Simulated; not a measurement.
# CdS: elastic constants, part 3 of 4

How stiff is the crystal, and how unevenly? Runs: cell and atoms relaxed (PAW); elastic constants (PAW); reference run (PAW); in-plane strain -0.02, out-of-plane length and atoms relaxed (PAW); in-plane strain -0.01, out-of-plane length and atoms relaxed (PAW); in-plane strain -0.005, out-of-plane length and atoms relaxed (PAW); in-plane strain +0.005, out-of-plane length and atoms relaxed (PAW); in-plane strain +0.01, out-of-plane length and atoms relaxed (PAW); in-plane strain +0.02, out-of-plane length and atoms relaxed (PAW).

DFT r²SCAN.

## Step 6: In-plane strain -0.02, out-of-plane length and atoms relaxed, PAW

Input file input.yaml:

```yaml
crystal:
  lattice:
    - [2.67234337054, 2.67234337054, 0.0]
    - [-2.67234337054, 2.67234337054, 0.0]
    - [0.0, 2.67234337054, 2.75960356223]
  atoms:
    - { symbol: Cd, position: [0.0, 0.0, 0.0] }
    - { symbol: S, position: [0.5, 0.5, 0.0] }
kpoints:
  mp_grid: { grid: [8, 8, 8] }
scf:
  occupations: { method: fixed }
hamiltonian:
  xc: r2scan
  pseudopotentials: { kind: paw }
relax:
  f_tol: 0.002
  max_steps: 80
  cell: { fix: [a, b, gamma] }
output:
  forces: true
  stress: true
```

Started as:

```sh
$ dft run input.yaml --threads 1 --pin off --max-ram 3072MiB --backend cpu --events-out ev --progress --plain --runs-dir out
```

Output:

```text
Engine: dft
Pseudopotentials: kind: paw
Pseudopotential: Cd, paw, valence charge 20, recommended cutoff 500 eV (meta_gga), Cd.paw
Pseudopotential: S, paw, valence charge 6, recommended cutoff 500 eV (meta_gga), S.paw
Functional definition: r2SCAN
  parameter k0 = 0.174
  parameter k1 = 0.065
  parameter a1 = 4.9479
  exchange = r2scan_x(k0 = k0, k1 = k1, a1 = a1)
  correlation = r2scan_c
Crystal: 2 atoms, lattice volume = 39.415 Å³
Basis set: ecut = 500 eV, 959 PW (Γ), exchange–correlation on 120×120×120 points (64 copies of the dense FFT grid, shifted against one another)
Bands: 17, of which v1, the nominal top of the filled ones, is band 13 counted from 1 (12 counted from 0)
Symmetry: 16 space group operations
Space group: I4/mmm (ITA 139), of the structure as read, at distance tolerance 3.4e-5 Å
k-points: 59 of 512
Non-local potential: Cd, projectors of the file, l = 0: 3, l = 1: 2, l = 2: 2, l = 3: 1
Non-local potential: S, projectors of the file, l = 0: 2, l = 1: 2, l = 2: 2
PAW form: soft (Blöchl's): semilocal exchange-correlation on the pseudo side does not see the compensation charge
PAW frozen core: Cd, regenerated for the run's functional (the file was generated under x = pbe(κ = 0.804, μ = 0.2195149727645171), c = pbe(β = 0.06672455060314922))
PAW frozen core: S, regenerated for the run's functional (the file was generated under x = pbe(κ = 0.804, μ = 0.2195149727645171), c = pbe(β = 0.06672455060314922))
PAW one-centre angular grid: Cd, 590 points (default); XC on 160 Gauss nodes
PAW one-centre angular grid: S, 302 points (default); XC on 160 Gauss nodes
Initial density: superposition of atomic densities (neutral atoms: chi_scale 0, normalization atom), corrected by the library's trained network
Initial wavefunctions: pseudopotential atomic-orbital guess
Functional: x = r2scan, c = r2scan; τ floored in thin density (d = 2e-4 eV/Å³)
SCF iter   1: F=—  HF=-9175.421582 eV  |F-HF|=—  |Δ(HF+E_count)|=         —  Δρ=7.67e-3  dr2=1.27e-2  dr2_τ=1.73e-2  ethr=1.77e-3  ⟨swp⟩=4.7  Hψ=4326  notcnv=0  defer=112
preconditioner: auto → none  [insulator: Δε(μ)=0.571 eV  Ē_g=13.491 eV  n_scr=14 (ndim 8)  ℏωp=25.1 eV  f_vac=0.003  ε∞_Penn≈4.5]
SCF iter   2: F=—  HF=-9175.436610 eV  |F-HF|=—  |Δ(HF+E_count)|=   1.50e-2  Δρ=3.83e-3  dr2=2.49e-3  dr2_τ=5.04e-4  ethr=4.90e-5  ⟨swp⟩=2.5  Hψ=2248  notcnv=0  defer=118
SCF iter   3: F=—  HF=-9175.437919 eV  |F-HF|=—  |Δ(HF+E_count)|=   1.31e-3  Δρ=1.02e-3  dr2=3.04e-4  dr2_τ=1.04e-5  ethr=9.57e-6  ⟨swp⟩=2.6  Hψ=1687  notcnv=0  defer=118
SCF iter   4: F=—  HF=-9175.437871 eV  |F-HF|=—  |Δ(HF+E_count)|=   4.84e-5  Δρ=1.71e-4  dr2=1.15e-5  dr2_τ=1.86e-6  ethr=1.17e-6  ⟨swp⟩=2.0  Hψ=1821  notcnv=0  defer=118
SCF iter   5: F=—  HF=-9175.437866 eV  |F-HF|=—  |Δ(HF+E_count)|=   4.58e-6  Δρ=3.63e-5  dr2=2.94e-7  dr2_τ=3.77e-8  ethr=4.42e-8  ⟨swp⟩=2.0  Hψ=1475  notcnv=0
SCF iter   6: F=-9175.437866 eV  HF=-9175.437866 eV  |F-HF|=2.64e-8  |Δ(HF+E_count)|=   3.57e-7  Δρ=1.06e-5  dr2=5.53e-8  dr2_τ=1.62e-9  ethr=3.85e-10  ⟨swp⟩=4.1  Hψ=3309  notcnv=0
SCF 1 converged in 6 iterations: F = -9175.437866 eV  dr2 = 5.53e-8
relax step   1: F+E_penalty+E_count = -9175.43786643 eV  Δ(F+E_penalty+E_count) = +0.000e0 eV  max|allowed force component| = 2.958e-31 eV/Å  Δτ_max = 0.0000 Å  P = +2.672 GPa  Ω = 39.415 Å³  fix = [a, b, gamma]  reactions: a +3.698, b +3.698 GPa  (6 SCF iters, dr2 threshold 1.00e-7 eV, accepted)
Crystal: 2 atoms, lattice volume = 39.583 Å³
Basis set: ecut = 500 eV, 975 PW (Γ), exchange–correlation on 120×120×120 points (64 copies of the dense FFT grid, shifted against one another)
Initial density: handed on by an earlier stage of this run
Initial wavefunctions: those handed on with the density
iter 1 solved again at ethr=7.29e-8 eV; its pass at ethr=3.10e-3 eV (dr2=1.90e-5 eV) is discarded
SCF iter   1: F=—  HF=-9175.437278 eV  |F-HF|=—  |Δ(HF+E_count)|=         —  Δρ=2.49e-4  dr2=1.50e-5  dr2_τ=8.38e-4  ethr=7.29e-8  ⟨swp⟩=3.0  Hψ=5534  notcnv=0  defer=59
automatic band count: iteration 1 solves 16 bands in place of 17: the levels show a gap, and the empty bands left out lie too high to hold charge; the band table lists the bands solved (type scf.n_extra_bands for more)
preconditioner: auto → none  [insulator: Δε(μ)=0.595 eV  Ē_g=12.721 eV  n_scr=14 (ndim 8)  ℏωp=25.0 eV  f_vac=0.003  ε∞_Penn≈4.9]
SCF iter   2: F=—  HF=-9175.438154 eV  |F-HF|=—  |Δ(HF+E_count)|=   8.76e-4  Δρ=1.52e-4  dr2=1.03e-5  dr2_τ=5.64e-7  ethr=5.78e-8  ⟨swp⟩=2.7  Hψ=1895  notcnv=0  defer=59
SCF iter   3: F=—  HF=-9175.438152 eV  |F-HF|=—  |Δ(HF+E_count)|=   2.28e-6  Δρ=7.30e-5  dr2=1.90e-6  dr2_τ=1.09e-7  ethr=3.97e-8  ⟨swp⟩=2.8  Hψ=1422  notcnv=0  defer=59
SCF iter   4: F=-9175.438152 eV  HF=-9175.438152 eV  |F-HF|=6.83e-9  |Δ(HF+E_count)|=   2.31e-7  Δρ=1.06e-5  dr2=2.25e-8  dr2_τ=2.98e-9  ethr=7.69e-10  ⟨swp⟩=3.0  Hψ=4055  notcnv=0
SCF 2 converged in 4 iterations: F = -9175.438152 eV  dr2 = 2.25e-8
relax step   2: F+E_penalty+E_count = -9175.43815188 eV  Δ(F+E_penalty+E_count) = -2.855e-4 eV  max|allowed force component| = 3.944e-31 eV/Å  Δτ_max = 0.0000 Å  P = +2.323 GPa  Ω = 39.583 Å³  energy of the carried Pulay correction = -7.034e-5 eV  fix = [a, b, gamma]  reactions: a +3.451, b +3.451 GPa  (4 SCF iters, dr2 threshold 2.00e-7 eV, accepted)
Crystal: 2 atoms, lattice volume = 39.603 Å³
iter 1 solved again at ethr=1.37e-9 eV; its pass at ethr=3.10e-3 eV (dr2=3.56e-7 eV) is discarded
SCF iter   1: F=—  HF=-9175.438135 eV  |F-HF|=—  |Δ(HF+E_count)|=         —  Δρ=3.78e-5  dr2=3.31e-7  dr2_τ=1.18e-5  ethr=1.37e-9  ⟨swp⟩=3.3  Hψ=5405  notcnv=0  defer=6
automatic band count: iteration 1 solves 16 bands in place of 17: the levels show a gap, and the empty bands left out lie too high to hold charge; the band table lists the bands solved (type scf.n_extra_bands for more)
preconditioner: auto → none  [insulator: Δε(μ)=0.584 eV  Ē_g=12.720 eV  n_scr=14 (ndim 8)  ℏωp=25.0 eV  f_vac=0.003  ε∞_Penn≈4.9]
SCF iter   2: F=—  HF=-9175.438148 eV  |F-HF|=—  |Δ(HF+E_count)|=   1.24e-5  Δρ=1.96e-5  dr2=1.60e-7  dr2_τ=1.20e-8  ethr=1.27e-9  ⟨swp⟩=2.6  Hψ=1755  notcnv=0  defer=7
SCF iter   3: F=—  HF=-9175.438148 eV  |F-HF|=—  |Δ(HF+E_count)|=   2.06e-8  Δρ=9.43e-6  dr2=2.24e-8  dr2_τ=2.69e-9  ethr=6.17e-10  ⟨swp⟩=2.6  Hψ=1428  notcnv=0  defer=7
SCF iter   4: F=-9175.438148 eV  HF=-9175.438148 eV  |F-HF|=2.36e-11  |Δ(HF+E_count)|=   1.33e-8  Δρ=1.82e-6  dr2=7.29e-10  dr2_τ=6.40e-11  ethr=4.14e-11  ⟨swp⟩=4.3  Hψ=3266  notcnv=0
SCF 3 converged in 4 iterations: F = -9175.438148 eV  dr2 = 7.29e-10
relax step   3: F+E_penalty+E_count = -9175.43814776 eV  Δ(F+E_penalty+E_count) = +4.123e-6 eV  max|allowed force component| = 1.972e-31 eV/Å  Δτ_max = 0.0000 Å  P = +2.282 GPa  Ω = 39.603 Å³  energy of the carried Pulay correction = -7.866e-5 eV  fix = [a, b, gamma]  reactions: a +3.422, b +3.422 GPa  (4 SCF iters, dr2 threshold 1.08e-8 eV, accepted)
Initial wavefunctions: pseudopotential atomic-orbital guess (no wavefunctions were taken with the density)
iter 1 solved again at ethr=1.95e-8 eV; its pass at ethr=3.10e-3 eV (dr2=5.08e-6 eV) is discarded
SCF iter   1: F=—  HF=-9175.438217 eV  |F-HF|=—  |Δ(HF+E_count)|=         —  Δρ=1.33e-5  dr2=8.77e-9  dr2_τ=1.13e-7  ethr=1.95e-8  ⟨swp⟩=3.1  Hψ=7033  notcnv=0  defer=113
preconditioner: auto → none  [insulator: Δε(μ)=0.582 eV  Ē_g=13.441 eV  n_scr=14 (ndim 8)  ℏωp=25.0 eV  f_vac=0.003  ε∞_Penn≈4.5]
SCF iter   2: F=—  HF=-9175.438239 eV  |F-HF|=—  |Δ(HF+E_count)|=   2.26e-5  Δρ=6.46e-6  dr2=2.08e-9  dr2_τ=3.67e-9  ethr=3.37e-11  ⟨swp⟩=2.2  Hψ=1762  notcnv=0  defer=101
SCF iter   3: F=—  HF=-9175.438239 eV  |F-HF|=—  |Δ(HF+E_count)|=   1.11e-8  Δρ=1.33e-6  dr2=5.57e-10  dr2_τ=9.25e-11  ethr=7.99e-12  ⟨swp⟩=2.0  Hψ=1706  notcnv=0  defer=101
SCF iter   4: F=-9175.438239 eV  HF=-9175.438239 eV  |F-HF|=1.46e-11  |Δ(HF+E_count)|=  3.64e-11  Δρ=2.30e-7  dr2=5.15e-12  dr2_τ=4.97e-12  ethr=1.00e-12  ⟨swp⟩=4.0  Hψ=4778  notcnv=0
SCF 4 converged in 4 iterations: F = -9175.438239 eV  dr2 = 5.15e-12
relax step   4: F+E_penalty+E_count = -9175.43823924 eV  Δ(F+E_penalty+E_count) = -9.148e-5 eV  max|allowed force component| = 5.916e-31 eV/Å  Δτ_max = 0.0000 Å  P = +2.284 GPa  Ω = 39.603 Å³  fix = [a, b, gamma]  reactions: a +3.423, b +3.423 GPa  stress off target by 5.69e-3 GPa on what of the cell is left free  SCF on the basis re-selected at this cell (its energy is not comparable with the rows above)  (4 SCF iters)
basis re-selected at this cell: Δ(F+E_penalty+E_count) = -9.148e-5 eV, ΔP = +0.002 GPa vs the last step (what re-selecting the basis moved, of the pressure what is left beyond the Pulay correction that the steps carried, after the strain that the cell walked since its last selection, with what the two solves' SCF thresholds leave and, on support functions, any second-order correction that the steps lacked; it is no measure of the basis error at this ecutwfc). This SCF's stress stands 5.69e-3 GPa from its target on what of the cell is left free (relax.cell.stress_tol is 5.00e-2 GPa) and its largest allowed force component is 5.92e-31 eV/Å (relax.f_tol is 2.00e-3 eV/Å): within both
SCF converged after 4 iterations
Free energy (F): -9175.438239 eV
Harris-Foulkes:  -9175.438239 eV  (|F-HF|=1.46e-11)
Internal energy: -9175.438239 eV  (E = F + TS)
E sigma→0 (E₀):  -9175.438239 eV
Fermi energy:    10.121290 eV
--- Per-component energies (eV) ---
  E_band       = -454.287650
  E_kinetic    = 613.142945
  E_local      = -3490.964105  (includes V_loc(G=0)·N_el)
  E_nonlocal   = 64.177949
  E_hartree    = 1623.303913
  E_xc         = -260.497660
  E_vxc        = -340.368714  (∫ρ·V_xc dr)
  E_paw        = -4716.837958  (= ΣΔE_a)
  E_vpaw       = -568.220181  (= ΣTr[D̂ρ^β])
  E_aug_tail   = 0.000007  (compensation charges beyond the density's cutoff)
  E_vtau       = 21.336545  (kinetic-family band-sum trace: ∫τ·v_τ [+ j·A + Jᵃ·Aᵃ] dr)
  E_ewald      = -3007.088793
  E_core_change = -0.674537  (= ΣΔE_core)
  E_smearing   = -0.000000  (= −TS)
  E_closure    = -0.000000  (closes the sum)
  Σ components = -9175.438239   (vs F -9175.438239, Δ=0.00e0)
--- Forces (eV/Å), atoms counted from 1 ---
  atom   1  Cd    -0.00000000     0.00000000     0.00000000
  atom   2  S     -0.00000000     0.00000000     0.00000000
  max |Σ_I F_I| component: 1.18e-30 eV/Å
--- Stress (GPa, compression-positive) ---
        3.423151      -0.000000       0.000000
        0.000000       3.423151       0.000000
        0.000000       0.000000       0.005692
  P = ⅓ Tr σ = 2.2840 GPa (22.840 kbar)
--- Relaxed structure (3 steps of the walk, 3 accepted, 1 SCFs on fresh bases) ---
  F+E_penalty+E_count = -9175.43823924 eV   max|allowed force component| = 5.916e-31 eV/Å   (the final SCF, on the basis selected at the relaxed cell)
  cell:  # Å, volume = 39.6027 Å³
    - [2.67234337054, 2.67234337054, 0.0]
    - [-2.67234337054, 2.67234337054, 0.0]
    - [0.0, 2.67234337054, 2.7727481020731735]
  atoms:
    - { symbol: Cd, position: [-1.2802018133720224e-49, 8.961412693604157e-49, 0.0] }
    - { symbol: S, position: [0.5, 0.5, 0.0] }
```

Run time: 9.2 s. Hardware: 1 thread of Intel Xeon 6975P-C (Granite Rapids), shared host; peak memory 0.53 GiB.

Step by step:

```csv
step,energy from step 1 (eV/cell),largest force component (eV/Å),pressure (GPa),volume (Å³)
1,0.0000,0.0000,2.67,39.41
2,-0.0003,0.0000,2.32,39.58
3,-0.0003,0.0000,2.28,39.60
4,-0.0004,0.0000,2.28,39.60
```

Step 1 is the start. Step 4 repeats the geometry before on a plane-wave basis chosen anew for that cell, so the energy can jump there without any move; the table keeps such jumps.

| input's cell | before | after | change |
| --- | --- | --- | --- |
| a (Å) | 3.779 | 3.779 | +0.0 % |
| b (Å) | 3.779 | 3.779 | +0.0 % |
| c (Å) | 3.841 | 3.851 | +0.2 % |
| α (°) | 60.53 | 60.61 | +0.08° |
| β (°) | 60.53 | 60.61 | +0.08° |
| volume (Å³/atom) | 19.71 | 19.80 | +0.5 % |

## Step 7: In-plane strain -0.01, out-of-plane length and atoms relaxed, PAW

Edit input.yaml of step 6 so:

```diff
@@ -2,5 +2,5 @@
   lattice:
-    - [2.67234337054, 2.67234337054, 0.0]
-    - [-2.67234337054, 2.67234337054, 0.0]
-    - [0.0, 2.67234337054, 2.75960356223]
+    - [2.69961218045, 2.69961218045, 0.0]
+    - [-2.69961218045, 2.69961218045, 0.0]
+    - [0.0, 2.69961218045, 2.74324227629]
   atoms:
```

Started as:

```sh
$ dft run input.yaml --threads 1 --pin off --max-ram 3072MiB --backend cpu --events-out ev --progress --plain --runs-dir out
```

Output, shortened:

```text
[...]
[... 4 set-up lines as earlier in the session ...]
[...]
Crystal: 2 atoms, lattice volume = 39.985 Å³
Basis set: ecut = 500 eV, 975 PW (Γ), exchange–correlation on 120×120×120 points (64 copies of the dense FFT grid, shifted against one another)
[...]
  P = ⅓ Tr σ = 1.0766 GPa (10.766 kbar)
--- Relaxed structure (2 steps of the walk, 2 accepted, 1 SCFs on fresh bases) ---
  F+E_penalty+E_count = -9175.45075685 eV   max|allowed force component| = 1.676e-30 eV/Å   (the final SCF, on the basis selected at the relaxed cell)
  cell:  # Å, volume = 40.0612 Å³
    - [2.69961218045, 2.69961218045, 0.0]
    - [-2.69961218045, 2.69961218045, 0.0]
    - [0.0, 2.69961218045, 2.7484710413709235]
  atoms:
    - { symbol: Cd, position: [0.0, 0.0, 0.0] }
    - { symbol: S, position: [0.5, 0.5, 0.0] }
```

Run time: 7.8 s. Hardware: 1 thread of Intel Xeon 6975P-C (Granite Rapids), shared host; peak memory 0.52 GiB.

The steps of the relaxation:

| step | energy from step 1 (eV/cell) | largest force component (eV/Å) | pressure (GPa) | volume (Å³) |
| --- | --- | --- | --- | --- |
| 1 | 0.0000 | 0.0000 | 1.23 | 39.98 |
| 2 | 0.0000 | 0.0000 | 1.08 | 40.06 |
| 3 | -0.0001 | 0.0000 | 1.08 | 40.06 |

Step 1 is the start. Step 3 repeats the geometry before on a plane-wave basis chosen anew for that cell, so the energy can jump there without any move; the table keeps such jumps.

| input's cell | before | after | change |
| --- | --- | --- | --- |
| a (Å) | 3.818 | 3.818 | +0.0 % |
| b (Å) | 3.818 | 3.818 | +0.0 % |
| c (Å) | 3.849 | 3.853 | +0.1 % |
| α (°) | 60.27 | 60.30 | +0.03° |
| β (°) | 60.27 | 60.30 | +0.03° |
| volume (Å³/atom) | 19.99 | 20.03 | +0.2 % |

## Step 8: In-plane strain -0.005, out-of-plane length and atoms relaxed, PAW

Edit input.yaml of step 7 so:

```diff
@@ -2,5 +2,5 @@
   lattice:
-    - [2.69961218045, 2.69961218045, 0.0]
-    - [-2.69961218045, 2.69961218045, 0.0]
-    - [0.0, 2.69961218045, 2.74324227629]
+    - [2.7132465854, 2.7132465854, 0.0]
+    - [-2.7132465854, 2.7132465854, 0.0]
+    - [0.0, 2.7132465854, 2.73506163332]
   atoms:
```

Started as:

```sh
$ dft run input.yaml --threads 1 --pin off --max-ram 3072MiB --backend cpu --events-out ev --progress --plain --runs-dir out
```

Output, shortened:

```text
[...]
[... 4 set-up lines as earlier in the session ...]
[...]
Crystal: 2 atoms, lattice volume = 40.269 Å³
Basis set: ecut = 500 eV, 973 PW (Γ), exchange–correlation on 120×120×120 points (64 copies of the dense FFT grid, shifted against one another)
[...]
  F+E_penalty+E_count = -9175.45369923 eV   max|allowed force component| = 5.128e-30 eV/Å   (the final SCF, on the basis selected at the relaxed cell)
  cell:  # Å, volume = 40.3046 Å³
    - [2.7132465854, 2.7132465854, 0.0]
    - [-2.7132465854, 2.7132465854, 0.0]
    - [0.0, 2.7132465854, 2.7374500138765705]
  atoms:
    - { symbol: Cd, position: [1.1032895024769536e-49, 1.4185150746132258e-49, 0.0] }
    - { symbol: S, position: [0.49999999999999994, 0.49999999999999994, 0.0] }
```

Run time: 7 s. Hardware: 1 thread of Intel Xeon 6975P-C (Granite Rapids), shared host; peak memory 0.52 GiB.

Relaxation path:

| step | energy from step 1 (eV/cell) | largest force component (eV/Å) | pressure (GPa) | volume (Å³) |
| --- | --- | --- | --- | --- |
| 1 | 0.0000 | 0.0000 | 0.59 | 40.27 |
| 2 | 0.0000 | 0.0000 | 0.52 | 40.30 |
| 3 | 0.0000 | 0.0000 | 0.52 | 40.30 |

Step 1 is the start. Step 3 repeats the geometry before on a plane-wave basis chosen anew for that cell, so the energy can jump there without any move; the table keeps such jumps.

| input's cell | before | after | change |
| --- | --- | --- | --- |
| a (Å) | 3.837 | 3.837 | +0.0 % |
| b (Å) | 3.837 | 3.837 | +0.0 % |
| c (Å) | 3.853 | 3.854 | +0.0 % |
| α (°) | 60.13 | 60.15 | +0.01° |
| β (°) | 60.13 | 60.15 | +0.01° |
| volume (Å³/atom) | 20.13 | 20.15 | +0.1 % |

## Step 9: In-plane strain +0.005, out-of-plane length and atoms relaxed, PAW

Edit input.yaml of step 8 so:

```diff
@@ -2,5 +2,5 @@
   lattice:
-    - [2.7132465854, 2.7132465854, 0.0]
-    - [-2.7132465854, 2.7132465854, 0.0]
-    - [0.0, 2.7132465854, 2.73506163332]
+    - [2.7405153953, 2.7405153953, 0.0]
+    - [-2.7405153953, 2.7405153953, 0.0]
+    - [0.0, 2.7405153953, 2.71870034738]
   atoms:
```

Started as:

```sh
$ dft run input.yaml --threads 1 --pin off --max-ram 3072MiB --backend cpu --events-out ev --progress --plain --runs-dir out
```

Output, shortened:

```text
[...]
[... 4 set-up lines as earlier in the session ...]
[...]
Crystal: 2 atoms, lattice volume = 40.837 Å³
Basis set: ecut = 500 eV, 1029 PW (Γ), exchange–correlation on 120×120×120 points (64 copies of the dense FFT grid, shifted against one another)
[...]
--- Relaxed structure (2 steps of the walk, 2 accepted, 1 SCFs on fresh bases) ---
  F+E_penalty+E_count = -9175.45371736 eV   max|allowed force component| = 2.169e-30 eV/Å   (the final SCF, on the basis selected at the relaxed cell)
  cell:  # Å, volume = 40.7998 Å³
    - [2.7405153953, 2.7405153953, 0.0]
    - [-2.7405153953, 2.7405153953, 0.0]
    - [0.0, 2.7405153953, 2.716213215171601]
  atoms:
    - { symbol: Cd, position: [-7.802224981989892e-51, 7.802224981989892e-51, 0.0] }
    - { symbol: S, position: [0.5, 0.5, 0.0] }
```

It took 8 s on 1 thread of Intel Xeon 6975P-C (Granite Rapids), shared host; peak memory 0.52 GiB.

The steps of the relaxation:

```
step  energy from step 1 (eV/cell)  largest force component (eV/Å)  pressure (GPa)  volume (Å³)
   1                        0.0000                          0.0000           -0.57        40.84
   2                        0.0000                          0.0000           -0.49        40.80
   3                        0.0000                          0.0000           -0.49        40.80
```

Step 1 is the start. Step 3 repeats the geometry before on a plane-wave basis chosen anew for that cell, so the energy can jump there without any move; the table keeps such jumps.

| input's cell | before | after | change |
| --- | --- | --- | --- |
| a (Å) | 3.876 | 3.876 | +0.0 % |
| b (Å) | 3.876 | 3.876 | +0.0 % |
| c (Å) | 3.860 | 3.859 | -0.0 % |
| α (°) | 59.87 | 59.85 | -0.02° |
| β (°) | 59.87 | 59.85 | -0.02° |
| volume (Å³/atom) | 20.42 | 20.40 | -0.1 % |

(Part 3 of 4 ends here.)
